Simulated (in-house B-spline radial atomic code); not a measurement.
# Cd²¹⁺: ionisation energy by several methods

Aim: the ionisation energy of Cd²¹⁺ by several methods, each as the difference of two self-consistent energies (Cd²¹⁺ and the next ion, [Ar] 3d8).

The numbers are computed with in-house B-spline radial atomic code version 1 (Dirac-Coulomb, several functionals; spherical all-electron atom at the radial basis limit), except any that are marked as measured or tabulated.

### Step 1. What is computed

| Item | Value |
| --- | --- |
| element | cadmium (Z = 48) |
| charge | +21 |
| electrons | 27 |
| configuration | [Ar] 3d9 |
| nucleus | Fermi, rms radius 4.609 fm |

The outer shells:

[Ar] 3d9
```
[Ar] core
3d [↑↓][↑↓][↑↓][↑↓][↑ ]
```

The boxes only draw the filling; these runs are spin-restricted and spherical.

### Step 2. PBE, a GGA

Settings of the run:

```ini
Z = 48
electrons = 27.0
configuration = [Ar] 3d9
hamiltonian = dirac
method = pbe,pbe
spin_polarised = False
nucleus = fermi
rms_radius = 4.6087
mass_number = 114
atomic_mass = 113.903364998
speed_of_light = 137.035999084
```

The program writes no log. Results of the run, from its result record (rounded, main fields):

```text
{
  "status": "converged",
  "scf [iteration, energy, orbital gradient]": [
    [1, -5338.79510409, 3.09],
    [2, -5385.38633571, 1.13],
    [3, -5391.38154247, 0.387],
    [4, -5392.09444066, 0.128],
    [5, -5392.16704333, 0.0446],
    [6, -5392.17871954, 0.00076],
    [7, -5392.17872191, 4.7e-06],
    [8, -5392.17872191, 1.82e-07]
  ],
  "energy [hartree]": {"total": -5392.1787219, "kinetic": 5662.07367417, "nuclear": -12403.6493681, "coulomb": 1482.53178021, "xc": -133.134808158},
  "breit [hartree]": {"gaunt": 4.182577, "retardation": -0.4198564, "frequency_dependence": -0.03345135},
  "qed [hartree]": {"self_energy": 2.883999, "uehling": -0.364233, "wichmann_kroll": 0.006994014},
  "recoil [hartree]": 0.01809462,
  "total_with_corrections [hartree]": -5385.90459872,
  "orbitals [hartree, bohr; first row names the columns]": [
    ["name", "occ", "eps", "<r>", "<r^2>", "<1/r>", "r_max", "density_at_nucleus", "small_component", "breit_shift", "self_energy", "hyperfine_A/g_I (MHz)"],
    ["1s1/2", 2.0, -998.45239, 0.030395, 0.0012494, 50.644, 0.019675, 67197.0, 0.030976, 2.174, 1.2269, 33106000.0],
    ["2s1/2", 2.0, -168.33484, 0.131, 0.020284, 11.717, 0.11124, 7780.9, 0.0065338, 0.24914, 0.15107, 3730700.0],
    ["2p1/2", 2.0, -158.47215, 0.11097, 0.015121, 11.694, 0.085866, 171.27, 0.0065465, 0.38913, 9.16e-05, 1167600.0],
    ["2p3/2", 4.0, -151.36836, 0.11611, 0.016425, 10.957, 0.090196, "-", 0.0062738, 0.28579, 0.012645, 186280.0],
    ["3s1/2", 2.0, -49.027841, 0.35004, 0.13991, 4.2105, 0.32012, 1555.6, 0.0019468, 0.049125, 0.031245, 743050.0],
    ["3p1/2", 2.0, -45.096748, 0.3398, 0.13382, 4.1264, 0.30583, 37.173, 0.0018953, 0.072691, 0.00064704, 223530.0],
    ["3p3/2", 4.0, -43.752125, 0.34977, 0.14154, 3.9483, 0.31537, "-", 0.0018249, 0.052733, 0.0029392, 35683.0],
    ["3d3/2", 3.6, -36.913853, 0.31779, 0.119, 3.8061, 0.25737, "-", 0.0017163, 0.039197, -0.00028372, 16944.0],
    ["3d5/2", 5.4, -36.631536, 0.32089, 0.12117, 3.7602, 0.26006, "-", 0.0016957, 0.030001, 0.0005077, 7012.7]
  ],
  "sum_r [bohr^k]": {"-1": 258.4119, "1": 6.664748, "2": 2.335357},
  "density_at_nucleus [bohr^-3]": 153484.4,
  "ionisation_energy [hartree]": 37.9955892,
  "ionisation_energy_with_corrections [hartree]": 37.9821103
}
```

Run time: 1 s. Hardware: 1 thread, shared host.

The run also solves the next ion with the same method; the record keeps the difference, ionisation_energy.

### Step 3. LDA (PW92)

The settings differ from step 2 so:

```diff
@@ -4,3 +4,3 @@
 hamiltonian = dirac
-method = pbe,pbe
+method = lda,pw
 spin_polarised = False
```

From the record:

```text
{
  "status": "converged",
  "iterations": 8,
  "energy [hartree]": {"total": -5386.93042959, "kinetic": 5655.09180458, "nuclear": -12396.2672255, "coulomb": 1482.06877015, "xc": -127.823778861},
  "breit [hartree]": {"gaunt": 4.17625, "retardation": -0.4196546, "frequency_dependence": -0.0333816},
  "qed [hartree]": {"self_energy": 2.876052, "uehling": -0.3631708, "wichmann_kroll": 0.006975093},
  "recoil [hartree]": 0.01806815,
  "total_with_corrections [hartree]": -5380.66929147,
  "orbitals [hartree, bohr; first row names the columns]": [
    ["name", "occ", "eps", "<r>"],
    ["1s1/2", 2.0, -997.26017, 0.030423],
    ["2s1/2", 2.0, -168.18499, 0.13113],
    ["2p1/2", 2.0, -158.41617, 0.11102],
    ["2p3/2", 4.0, -151.32288, 0.11616],
    ["3s1/2", 2.0, -48.965534, 0.35047],
    ["3p1/2", 2.0, -45.069159, 0.33997],
    ["3p3/2", 4.0, -43.724158, 0.35],
    ["3d3/2", 3.6, -36.91643, 0.31772],
    ["3d5/2", 5.4, -36.63378, 0.32083]
  ],
  "sum_r [bohr^k]": {"-1": 258.258, "1": 6.66697, "2": 2.33713},
  "ionisation_energy [hartree]": 37.9980476,
  "ionisation_energy_with_corrections [hartree]": 37.984567
}
```

Run time: 0.63 s. Hardware: 1 thread, shared host.

### Step 4. All methods side by side

| method | rung | total energy (hartree) | ΔSCF (eV) | with Breit, QED, recoil (eV) | −ε highest (eV) | corrected ΔSCF less tabulated (eV) |
| --- | --- | --- | --- | --- | --- | --- |
| LDA (PW92) | LDA | -5386.9304 | 1033.98 | 1033.61 | 996.86 (3d5/2) | +7.61 |
| PBE | GGA | -5392.1787 | 1033.91 | 1033.55 | 996.79 (3d5/2) | +7.55 |

What this shows: The tabulated ionisation energy is 1026 ± 4 eV (tabulated theoretical; NIST Atomic Spectra Database). PBE comes nearest (+7.55 eV) and LDA (PW92) is farthest (+7.61 eV, 0.74 %). All methods miss on the same side by much the same amount, which points to something that they share. Open shells are averaged (over orientations, and over spins where the run is restricted), while tables refer to the lowest levels. For the semilocal functionals minus the highest level recovers only 96 % of their own ΔSCF value, a mark of self-interaction.

Members of this set that are not shown: 2 used exact exchange with fractional occupations of an open shell, which is unsound here.

What each method cost (CPU seconds, one thread, shared host; runs marked * also made radial tables):

| method | CPU time | miss (eV) |
| --- | --- | --- |
| LDA (PW92) | 0.63 s | +7.61 |
| PBE | 1 s | +7.55 |
